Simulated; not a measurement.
# NaAs+ (doublet): PBE, BLYP, r2SCAN, B97M-V, PBE0, B3LYP, wB97M-V over vertical spin and charge gaps, def2-QZVPP

Aim: run NaAs+ (doublet) with these functionals over vertical spin and charge gaps, and hold them against the top wave-function level at the same points.

The runs use an electronic-structure code, Gaussian basis; def2-QZVPP, all electrons in the functionals.

To be run: PBE, BLYP, r2SCAN, B97M-V, PBE0, B3LYP, wB97M-V, at charge 1, doublet; charge 0, singlet; charge 0, triplet; charge 1, quartet.

8 further runs of the same task are left out: 8 set aside as unsound or not needed.

## Step 1: The geometry

The geometry is a PBE0/def2-TZVP stationary point (not a proven minimum). No spin-orbit coupling is included. The filled d shell of As may be among the frozen orbitals whatever the setting's name suggests; the logs give the count.

2 atoms, charge 1, spin multiplicity 2.

Atoms are counted from 1 here; the program's logs count them from 0.

Bond lengths: As1–Na2 3.098 Å.

No dispersion term is added; B97M-V, wB97M-V hold VV10 nonlocal correlation. B3LYP takes the VWN-RPA correlation.

The geometry shown and the zero of energy belong to the point charge 1, doublet. The yardstick, RCCSD(T), and other wave-function levels (R restricted, U unrestricted, valence and pair active spaces) come from earlier runs.

## Step 2: PBE, charge 1, doublet

in.yaml reads:

```yaml
crystal:
  periodic: [false, false, false]
  atoms:
    - {symbol: As, position_ang: [0.000000, 0.000000, 0.000000]}
    - {symbol: Na, position_ang: [0.000000, 0.000000, 3.097500]}
basis:
  gaussian: {orbitals: "def2-QZVPP.json"}
total_charge: 1
magnetization: {spin_polarized: true, initial_magnetization: 1}
hamiltonian: {xc: {name: PBE}}
output: {orbitals: {seedname: orbitals}}
```

On the command line:

```console
$ dft run in.yaml --threads 1 --pin off --events-out ev --progress --plain --max-ram 2393MiB
```

What it wrote, cut to the lines that bear on the results:

```text
Functional definition: PBE
  name "PBE"
  cite "Perdew, Burke & Ernzerhof, Phys. Rev. Lett. 77, 3865 (1996) doi:10.1103/PhysRevLett.77.3865"
  parent pbe
[...]
830 factors; their error is unknown
[...]
mean field -65238.87595324 eV, -2397.4844707834 hartree, gradient 6.7e-6 eV, S^2 1.673485; 17 other end points of the search recorded, 0 dependent functions left out
reference -65238.87599275 eV, -2397.4844722353 hartree; 22, 21 occupied and 125, 126 virtual orbitals, 830 factors
Total energy: -65238.87599275 eV, -2397.4844722353 hartree
```

Run time: 43 s. Hardware: 1 thread of Arm Neoverse V2, shared host; peak memory 0.31 GiB.

From the report: ⟨S²⟩ of the determinant 1.673 (pure doublet: 0.75). The determinant is far from a pure spin state, so its energy mixes those of several spin states (harmless only where they are near-degenerate, as at dissociation).

## Step 3: PBE, charge 0, singlet

Edit in.yaml of step 2 so:

```diff
@@ -7,4 +7,3 @@
   gaussian: {orbitals: "def2-QZVPP.json"}
-total_charge: 1
-magnetization: {spin_polarized: true, initial_magnetization: 1}
+magnetization: {spin_polarized: true, initial_magnetization: 0}
 hamiltonian: {xc: {name: PBE}}
```

Launched as before.

What it wrote, cut to the lines that bear on the results:

```text
Functional definition: PBE
  name "PBE"
  cite "Perdew, Burke & Ernzerhof, Phys. Rev. Lett. 77, 3865 (1996) doi:10.1103/PhysRevLett.77.3865"
  parent pbe
[...]
830 factors; their error is unknown
[...]
mean field -65245.40231914 eV, -2397.7243103063 hartree, gradient 6.8e-6 eV, S^2 1.006360; 15 other end points of the search recorded, 0 dependent functions left out
reference -65245.40236886 eV, -2397.7243121334 hartree; 22, 22 occupied and 125, 125 virtual orbitals, 830 factors
Total energy: -65245.40236886 eV, -2397.7243121334 hartree
```

It took 36 s on 1 thread of Arm Neoverse V2, shared host; peak memory 0.31 GiB.

From the report: ⟨S²⟩ of the determinant 1.006 (pure singlet: 0.00). The determinant is far from a pure spin state, so its energy mixes those of several spin states (harmless only where they are near-degenerate, as at dissociation).

From charge 1, doublet: -629.7 kJ/mol.

## Step 4: PBE, charge 0, triplet

Edit in.yaml of step 3 so:

```diff
@@ -7,3 +7,3 @@
   gaussian: {orbitals: "def2-QZVPP.json"}
-magnetization: {spin_polarized: true, initial_magnetization: 0}
+magnetization: {spin_polarized: true, initial_magnetization: 2}
 hamiltonian: {xc: {name: PBE}}
```

The command is unchanged.

What it wrote, cut to the lines that bear on the results:

```text
Functional definition: PBE
  name "PBE"
  cite "Perdew, Burke & Ernzerhof, Phys. Rev. Lett. 77, 3865 (1996) doi:10.1103/PhysRevLett.77.3865"
  parent pbe
[...]
830 factors; their error is unknown
[...]
mean field -65245.72483180 eV, -2397.7361624279 hartree, gradient 1.4e-5 eV, S^2 2.051320; 8 other end points of the search recorded, 0 dependent functions left out
reference -65245.72488085 eV, -2397.7361642306 hartree; 23, 21 occupied and 124, 126 virtual orbitals, 830 factors
Total energy: -65245.72488085 eV, -2397.7361642306 hartree
```

It took 15 s on 1 thread of Arm Neoverse V2, shared host; peak memory 0.26 GiB.

From the report: ⟨S²⟩ of the determinant 2.051 (pure triplet: 2.00).

From charge 1, doublet: -660.8 kJ/mol.

## Step 5: PBE, charge 1, quartet

Edit in.yaml of step 4 so:

```diff
@@ -7,3 +7,4 @@
   gaussian: {orbitals: "def2-QZVPP.json"}
-magnetization: {spin_polarized: true, initial_magnetization: 2}
+total_charge: 1
+magnetization: {spin_polarized: true, initial_magnetization: 3}
 hamiltonian: {xc: {name: PBE}}
```

Launched as before.

What it wrote, cut to the lines that bear on the results:

```text
Functional definition: PBE
  name "PBE"
  cite "Perdew, Burke & Ernzerhof, Phys. Rev. Lett. 77, 3865 (1996) doi:10.1103/PhysRevLett.77.3865"
  parent pbe
[...]
830 factors; their error is unknown
[...]
mean field -65239.43414718 eV, -2397.5049840320 hartree, gradient 3.2e-5 eV, S^2 3.750626; 0 other end points of the search recorded, 0 dependent functions left out
reference -65239.43419173 eV, -2397.5049856693 hartree; 23, 20 occupied and 124, 127 virtual orbitals, 830 factors
Total energy: -65239.43419173 eV, -2397.5049856693 hartree
```

Run time: 3.7 s. Hardware: 1 thread of Arm Neoverse V2, shared host.

From the report: ⟨S²⟩ of the determinant 3.751 (pure quartet: 3.75).

From charge 1, doublet: -53.9 kJ/mol.

## Step 6: BLYP, charge 1, doublet

Edit in.yaml of step 5 so:

```diff
@@ -8,4 +8,3 @@
 total_charge: 1
-magnetization: {spin_polarized: true, initial_magnetization: 3}
-hamiltonian: {xc: {name: PBE}}
-output: {orbitals: {seedname: orbitals}}
+magnetization: {spin_polarized: true, initial_magnetization: 1}
+hamiltonian: {xc: {name: BLYP}}
```

Launched as before.

What it wrote, cut to the lines that bear on the results:

```text
Functional definition: BLYP
  name "BLYP"
  cite "Becke, Phys. Rev. A 38, 3098 (1988) doi:10.1103/PhysRevA.38.3098"
  cite "Lee, Yang & Parr, Phys. Rev. B 37, 785 (1988) doi:10.1103/PhysRevB.37.785"
[...]
830 factors; their error is unknown
[...]
mean field -65252.80124254 eV, -2397.9962157259 hartree, gradient 9.6e-6 eV, S^2 1.655420; 18 other end points of the search recorded, 0 dependent functions left out
reference -65252.80151802 eV, -2397.9962258498 hartree; 22, 21 occupied and 125, 126 virtual orbitals, 830 factors
Total energy: -65252.80151802 eV, -2397.9962258498 hartree
```

Run time: 54 s. Hardware: 1 thread of Arm Neoverse V2, shared host; peak memory 0.32 GiB.

From the report: ⟨S²⟩ of the determinant 1.655 (pure doublet: 0.75). The determinant is far from a pure spin state, so its energy mixes those of several spin states (harmless only where they are near-degenerate, as at dissociation).

## Step 7: BLYP, charge 0, singlet

Edit in.yaml of step 6 so:

```diff
@@ -7,4 +7,3 @@
   gaussian: {orbitals: "def2-QZVPP.json"}
-total_charge: 1
-magnetization: {spin_polarized: true, initial_magnetization: 1}
+magnetization: {spin_polarized: true, initial_magnetization: 0}
 hamiltonian: {xc: {name: BLYP}}
```

Same command.

What it wrote, cut to the lines that bear on the results:

```text
Functional definition: BLYP
  name "BLYP"
  cite "Becke, Phys. Rev. A 38, 3098 (1988) doi:10.1103/PhysRevA.38.3098"
  cite "Lee, Yang & Parr, Phys. Rev. B 37, 785 (1988) doi:10.1103/PhysRevB.37.785"
[...]
830 factors; their error is unknown
[...]
mean field -65259.28749972 eV, -2398.2345812810 hartree, gradient 7.2e-6 eV, S^2 1.004327; 11 other end points of the search recorded, 0 dependent functions left out
reference -65259.28777234 eV, -2398.2345912996 hartree; 22, 22 occupied and 125, 125 virtual orbitals, 830 factors
Total energy: -65259.28777234 eV, -2398.2345912996 hartree
```

Run time: 45 s. Hardware: 1 thread of Arm Neoverse V2, shared host; peak memory 0.31 GiB.

From the report: ⟨S²⟩ of the determinant 1.004 (pure singlet: 0.00). The determinant is far from a pure spin state, so its energy mixes those of several spin states (harmless only where they are near-degenerate, as at dissociation).

From charge 1, doublet: -625.8 kJ/mol.

## Step 8: BLYP, charge 0, triplet

Edit in.yaml of step 7 so:

```diff
@@ -7,3 +7,3 @@
   gaussian: {orbitals: "def2-QZVPP.json"}
-magnetization: {spin_polarized: true, initial_magnetization: 0}
+magnetization: {spin_polarized: true, initial_magnetization: 2}
 hamiltonian: {xc: {name: BLYP}}
```

Launched as before.

What it wrote, cut to the lines that bear on the results:

```text
Functional definition: BLYP
  name "BLYP"
  cite "Becke, Phys. Rev. A 38, 3098 (1988) doi:10.1103/PhysRevA.38.3098"
  cite "Lee, Yang & Parr, Phys. Rev. B 37, 785 (1988) doi:10.1103/PhysRevB.37.785"
[...]
830 factors; their error is unknown
[...]
mean field -65259.52871072 eV, -2398.2434456218 hartree, gradient 1.6e-5 eV, S^2 2.032939; 12 other end points of the search recorded, 0 dependent functions left out
reference -65259.52898181 eV, -2398.2434555839 hartree; 23, 21 occupied and 124, 126 virtual orbitals, 830 factors
Total energy: -65259.52898181 eV, -2398.2434555839 hartree
```

It took 32 s on 1 thread of Arm Neoverse V2, shared host; peak memory 0.31 GiB.

From the report: ⟨S²⟩ of the determinant 2.033 (pure triplet: 2.00).

From charge 1, doublet: -649.1 kJ/mol.

## Step 9: BLYP, charge 1, quartet

Edit in.yaml of step 8 so:

```diff
@@ -7,3 +7,4 @@
   gaussian: {orbitals: "def2-QZVPP.json"}
-magnetization: {spin_polarized: true, initial_magnetization: 2}
+total_charge: 1
+magnetization: {spin_polarized: true, initial_magnetization: 3}
 hamiltonian: {xc: {name: BLYP}}
```

Same command.

What it wrote, cut to the lines that bear on the results:

```text
Functional definition: BLYP
  name "BLYP"
  cite "Becke, Phys. Rev. A 38, 3098 (1988) doi:10.1103/PhysRevA.38.3098"
  cite "Lee, Yang & Parr, Phys. Rev. B 37, 785 (1988) doi:10.1103/PhysRevB.37.785"
[...]
830 factors; their error is unknown
[...]
mean field -65253.18095571 eV, -2398.0101699278 hartree, gradient 2.7e-5 eV, S^2 3.750479; 0 other end points of the search recorded, 0 dependent functions left out
reference -65253.18123152 eV, -2398.0101800634 hartree; 23, 20 occupied and 124, 127 virtual orbitals, 830 factors
Total energy: -65253.18123152 eV, -2398.0101800634 hartree
```

Run time: 4.4 s. Hardware: 1 thread of Arm Neoverse V2, shared host.

From the report: ⟨S²⟩ of the determinant 3.750 (pure quartet: 3.75).

From charge 1, doublet: -36.6 kJ/mol.

## Step 10: r2SCAN, charge 1, doublet

Edit in.yaml of step 9 so:

```diff
@@ -8,3 +8,3 @@
 total_charge: 1
-magnetization: {spin_polarized: true, initial_magnetization: 3}
-hamiltonian: {xc: {name: BLYP}}
+magnetization: {spin_polarized: true, initial_magnetization: 1}
+hamiltonian: {xc: {name: r2SCAN}}
```

Same command.

What it wrote, cut to the lines that bear on the results:

```text
Functional definition: r2SCAN
  name "r2SCAN"
  cite "Furness, Kaplan, Ning, Perdew & Sun, J. Phys. Chem. Lett. 11, 8208 (2020) doi:10.1021/acs.jpclett.0c02405"
  cite "Furness, Kaplan, Ning, Perdew & Sun, J. Phys. Chem. Lett. 11, 9248 (2020) doi:10.1021/acs.jpclett.0c03077"
  parent r2scan
[...]
830 factors; their error is unknown
[...]
mean field -65250.21200321 eV, -2397.9010629357 hartree, gradient 3.6e-6 eV, S^2 1.720146; 14 other end points of the search recorded, 0 dependent functions left out
reference -65250.21201880 eV, -2397.9010635088 hartree; 22, 21 occupied and 125, 126 virtual orbitals, 830 factors
Total energy: -65250.21201880 eV, -2397.9010635088 hartree
```

It took 95 s on 1 thread of Arm Neoverse V2, shared host; peak memory 0.36 GiB.

From the report: ⟨S²⟩ of the determinant 1.720 (pure doublet: 0.75). The determinant is far from a pure spin state, so its energy mixes those of several spin states (harmless only where they are near-degenerate, as at dissociation).

## Step 11: r2SCAN, charge 0, singlet

Edit in.yaml of step 10 so:

```diff
@@ -7,4 +7,3 @@
   gaussian: {orbitals: "def2-QZVPP.json"}
-total_charge: 1
-magnetization: {spin_polarized: true, initial_magnetization: 1}
+magnetization: {spin_polarized: true, initial_magnetization: 0}
 hamiltonian: {xc: {name: r2SCAN}}
```

Same command.

What it wrote, cut to the lines that bear on the results:

```text
Functional definition: r2SCAN
  name "r2SCAN"
  cite "Furness, Kaplan, Ning, Perdew & Sun, J. Phys. Chem. Lett. 11, 8208 (2020) doi:10.1021/acs.jpclett.0c02405"
  cite "Furness, Kaplan, Ning, Perdew & Sun, J. Phys. Chem. Lett. 11, 9248 (2020) doi:10.1021/acs.jpclett.0c03077"
  parent r2scan
[...]
830 factors; their error is unknown
[...]
mean field -65256.54196711 eV, -2398.1336848183 hartree, gradient 6.5e-6 eV, S^2 1.013616; 11 other end points of the search recorded, 0 dependent functions left out
reference -65256.54199954 eV, -2398.1336860102 hartree; 22, 22 occupied and 125, 125 virtual orbitals, 830 factors
Total energy: -65256.54199954 eV, -2398.1336860102 hartree
```

It took 77 s on 1 thread of Arm Neoverse V2, shared host; peak memory 0.36 GiB.

From the report: ⟨S²⟩ of the determinant 1.014 (pure singlet: 0.00). The determinant is far from a pure spin state, so its energy mixes those of several spin states (harmless only where they are near-degenerate, as at dissociation).

From charge 1, doublet: -610.8 kJ/mol.

## Step 12: r2SCAN, charge 0, triplet

Edit in.yaml of step 11 so:

```diff
@@ -7,3 +7,3 @@
   gaussian: {orbitals: "def2-QZVPP.json"}
-magnetization: {spin_polarized: true, initial_magnetization: 0}
+magnetization: {spin_polarized: true, initial_magnetization: 2}
 hamiltonian: {xc: {name: r2SCAN}}
```

Same command.

What it wrote, cut to the lines that bear on the results:

```text
Functional definition: r2SCAN
  name "r2SCAN"
  cite "Furness, Kaplan, Ning, Perdew & Sun, J. Phys. Chem. Lett. 11, 8208 (2020) doi:10.1021/acs.jpclett.0c02405"
  cite "Furness, Kaplan, Ning, Perdew & Sun, J. Phys. Chem. Lett. 11, 9248 (2020) doi:10.1021/acs.jpclett.0c03077"
  parent r2scan
[...]
830 factors; their error is unknown
[...]
mean field -65256.84111675 eV, -2398.1446783651 hartree, gradient 2.1e-5 eV, S^2 2.082477; 7 other end points of the search recorded, 0 dependent functions left out
reference -65256.84115040 eV, -2398.1446796017 hartree; 23, 21 occupied and 124, 126 virtual orbitals, 830 factors
Total energy: -65256.84115040 eV, -2398.1446796017 hartree
```

Run time: 29 s. Hardware: 1 thread of Arm Neoverse V2, shared host; peak memory 0.32 GiB.

From the report: ⟨S²⟩ of the determinant 2.082 (pure triplet: 2.00).

From charge 1, doublet: -639.6 kJ/mol.

## Step 13: r2SCAN, charge 1, quartet

Edit in.yaml of step 12 so:

```diff
@@ -7,3 +7,4 @@
   gaussian: {orbitals: "def2-QZVPP.json"}
-magnetization: {spin_polarized: true, initial_magnetization: 2}
+total_charge: 1
+magnetization: {spin_polarized: true, initial_magnetization: 3}
 hamiltonian: {xc: {name: r2SCAN}}
```

The command is unchanged.

What it wrote, cut to the lines that bear on the results:

```text
Functional definition: r2SCAN
  name "r2SCAN"
  cite "Furness, Kaplan, Ning, Perdew & Sun, J. Phys. Chem. Lett. 11, 8208 (2020) doi:10.1021/acs.jpclett.0c02405"
  cite "Furness, Kaplan, Ning, Perdew & Sun, J. Phys. Chem. Lett. 11, 9248 (2020) doi:10.1021/acs.jpclett.0c03077"
  parent r2scan
[...]
830 factors; their error is unknown
[...]
mean field -65250.75218990 eV, -2397.9209144304 hartree, gradient 7.4e-5 eV, S^2 3.750821; 0 other end points of the search recorded, 0 dependent functions left out
reference -65250.75220574 eV, -2397.9209150125 hartree; 23, 20 occupied and 124, 127 virtual orbitals, 830 factors
Total energy: -65250.75220574 eV, -2397.9209150125 hartree
```

It took 7 s on 1 thread of Arm Neoverse V2, shared host.

From the report: ⟨S²⟩ of the determinant 3.751 (pure quartet: 3.75).

From charge 1, doublet: -52.1 kJ/mol.

## Step 14: B97M-V, charge 1, doublet

Edit in.yaml of step 13 so:

```diff
@@ -8,3 +8,3 @@
 total_charge: 1
-magnetization: {spin_polarized: true, initial_magnetization: 3}
-hamiltonian: {xc: {name: r2SCAN}}
+magnetization: {spin_polarized: true, initial_magnetization: 1}
+hamiltonian: {xc: {name: B97M-V}}
```

Launched as before.

What it wrote, cut to the lines that bear on the results:

```text
Functional definition: B97M-V
  name "B97M-V"
  cite "Mardirossian & Head-Gordon, J. Chem. Phys. 142, 074111 (2015) doi:10.1063/1.4907719"
  cite "Becke, J. Chem. Phys. 107, 8554 (1997) doi:10.1063/1.475007"
  cite "Vydrov & Van Voorhis, J. Chem. Phys. 133, 244103 (2010) doi:10.1063/1.3521275"
  # Of w^i u^j: cxij and so on, Table III.
[...]
  gx(w, u) = cx00 + cx01*u + cx02*u^2 + (cx10 + cx11*u)*w
[...]
  gos(w, u) = cos00 + cos01*u + cos03*u^3 + cos10*w + cos32*w^3*u^2
[...]
      + integral(e_c_pw_mod_opposite_spin*gos(b97_w_opposite, b97_u_opposite)) + vv10(b, c)
830 factors; their error is unknown
[...]
mean field -65238.69715750 eV, -2397.4779001610 hartree, gradient 4.7e-6 eV, S^2 1.659777; 17 other end points of the search recorded, 0 dependent functions left out
reference -65238.69721281 eV, -2397.4779021936 hartree; 22, 21 occupied and 125, 126 virtual orbitals, 830 factors
Total energy: -65238.69721281 eV, -2397.4779021936 hartree
```

It took 2.5 min on 1 thread of Arm Neoverse V2, shared host; peak memory 0.46 GiB.

From the report: ⟨S²⟩ of the determinant 1.660 (pure doublet: 0.75). The determinant is far from a pure spin state, so its energy mixes those of several spin states (harmless only where they are near-degenerate, as at dissociation).

## Step 15: B97M-V, charge 0, singlet

Edit in.yaml of step 14 so:

```diff
@@ -7,4 +7,3 @@
   gaussian: {orbitals: "def2-QZVPP.json"}
-total_charge: 1
-magnetization: {spin_polarized: true, initial_magnetization: 1}
+magnetization: {spin_polarized: true, initial_magnetization: 0}
 hamiltonian: {xc: {name: B97M-V}}
```

Same command.

What it wrote, cut to the lines that bear on the results:

```text
Functional definition: B97M-V
  name "B97M-V"
  cite "Mardirossian & Head-Gordon, J. Chem. Phys. 142, 074111 (2015) doi:10.1063/1.4907719"
  cite "Becke, J. Chem. Phys. 107, 8554 (1997) doi:10.1063/1.475007"
  cite "Vydrov & Van Voorhis, J. Chem. Phys. 133, 244103 (2010) doi:10.1063/1.3521275"
  # Of w^i u^j: cxij and so on, Table III.
[...]
  gx(w, u) = cx00 + cx01*u + cx02*u^2 + (cx10 + cx11*u)*w
[...]
  gos(w, u) = cos00 + cos01*u + cos03*u^3 + cos10*w + cos32*w^3*u^2
[...]
      + integral(e_c_pw_mod_opposite_spin*gos(b97_w_opposite, b97_u_opposite)) + vv10(b, c)
830 factors; their error is unknown
[...]
mean field -65245.08148943 eV, -2397.7125200319 hartree, gradient 5.6e-6 eV, S^2 1.009126; 13 other end points of the search recorded, 0 dependent functions left out
reference -65245.08156371 eV, -2397.7125227618 hartree; 22, 22 occupied and 125, 125 virtual orbitals, 830 factors
Total energy: -65245.08156371 eV, -2397.7125227618 hartree
```

Run time: 2.3 min. Hardware: 1 thread of Arm Neoverse V2, shared host; peak memory 0.45 GiB.

From the report: ⟨S²⟩ of the determinant 1.009 (pure singlet: 0.00). The determinant is far from a pure spin state, so its energy mixes those of several spin states (harmless only where they are near-degenerate, as at dissociation).

From charge 1, doublet: -616.0 kJ/mol.

## Step 16: B97M-V, charge 0, triplet

Edit in.yaml of step 15 so:

```diff
@@ -7,3 +7,3 @@
   gaussian: {orbitals: "def2-QZVPP.json"}
-magnetization: {spin_polarized: true, initial_magnetization: 0}
+magnetization: {spin_polarized: true, initial_magnetization: 2}
 hamiltonian: {xc: {name: B97M-V}}
```

Launched as before.

What it wrote, cut to the lines that bear on the results:

```text
Functional definition: B97M-V
  name "B97M-V"
  cite "Mardirossian & Head-Gordon, J. Chem. Phys. 142, 074111 (2015) doi:10.1063/1.4907719"
  cite "Becke, J. Chem. Phys. 107, 8554 (1997) doi:10.1063/1.475007"
  cite "Vydrov & Van Voorhis, J. Chem. Phys. 133, 244103 (2010) doi:10.1063/1.3521275"
  # Of w^i u^j: cxij and so on, Table III.
[...]
  gx(w, u) = cx00 + cx01*u + cx02*u^2 + (cx10 + cx11*u)*w
[...]
  gos(w, u) = cos00 + cos01*u + cos03*u^3 + cos10*w + cos32*w^3*u^2
[...]
      + integral(e_c_pw_mod_opposite_spin*gos(b97_w_opposite, b97_u_opposite)) + vv10(b, c)
830 factors; their error is unknown
[...]
mean field -65245.43719083 eV, -2397.7255918174 hartree, gradient 3.7e-5 eV, S^2 2.086266; 6 other end points of the search recorded, 0 dependent functions left out
reference -65245.43726466 eV, -2397.7255945304 hartree; 23, 21 occupied and 124, 126 virtual orbitals, 830 factors
Total energy: -65245.43726466 eV, -2397.7255945304 hartree
```

Run time: 46 s. Hardware: 1 thread of Arm Neoverse V2, shared host; peak memory 0.4 GiB.

From the report: ⟨S²⟩ of the determinant 2.086 (pure triplet: 2.00).

From charge 1, doublet: -650.3 kJ/mol.

## Step 17: B97M-V, charge 1, quartet

Edit in.yaml of step 16 so:

```diff
@@ -7,3 +7,4 @@
   gaussian: {orbitals: "def2-QZVPP.json"}
-magnetization: {spin_polarized: true, initial_magnetization: 2}
+total_charge: 1
+magnetization: {spin_polarized: true, initial_magnetization: 3}
 hamiltonian: {xc: {name: B97M-V}}
```

Same command.

What it wrote, cut to the lines that bear on the results:

```text
Functional definition: B97M-V
  name "B97M-V"
  cite "Mardirossian & Head-Gordon, J. Chem. Phys. 142, 074111 (2015) doi:10.1063/1.4907719"
  cite "Becke, J. Chem. Phys. 107, 8554 (1997) doi:10.1063/1.475007"
  cite "Vydrov & Van Voorhis, J. Chem. Phys. 133, 244103 (2010) doi:10.1063/1.3521275"
  # Of w^i u^j: cxij and so on, Table III.
[...]
  gx(w, u) = cx00 + cx01*u + cx02*u^2 + (cx10 + cx11*u)*w
[...]
  gos(w, u) = cos00 + cos01*u + cos03*u^3 + cos10*w + cos32*w^3*u^2
[...]
      + integral(e_c_pw_mod_opposite_spin*gos(b97_w_opposite, b97_u_opposite)) + vv10(b, c)
830 factors; their error is unknown
[...]
mean field -65239.28922658 eV, -2397.4996582982 hartree, gradient 3.4e-5 eV, S^2 3.752255; 0 other end points of the search recorded, 0 dependent functions left out
reference -65239.28928713 eV, -2397.4996605233 hartree; 23, 20 occupied and 124, 127 virtual orbitals, 830 factors
Total energy: -65239.28928713 eV, -2397.4996605233 hartree
```

Run time: 15 s. Hardware: 1 thread of Arm Neoverse V2, shared host; peak memory 0.31 GiB.

From the report: ⟨S²⟩ of the determinant 3.752 (pure quartet: 3.75).

From charge 1, doublet: -57.1 kJ/mol.

[end of part 1 of 2]
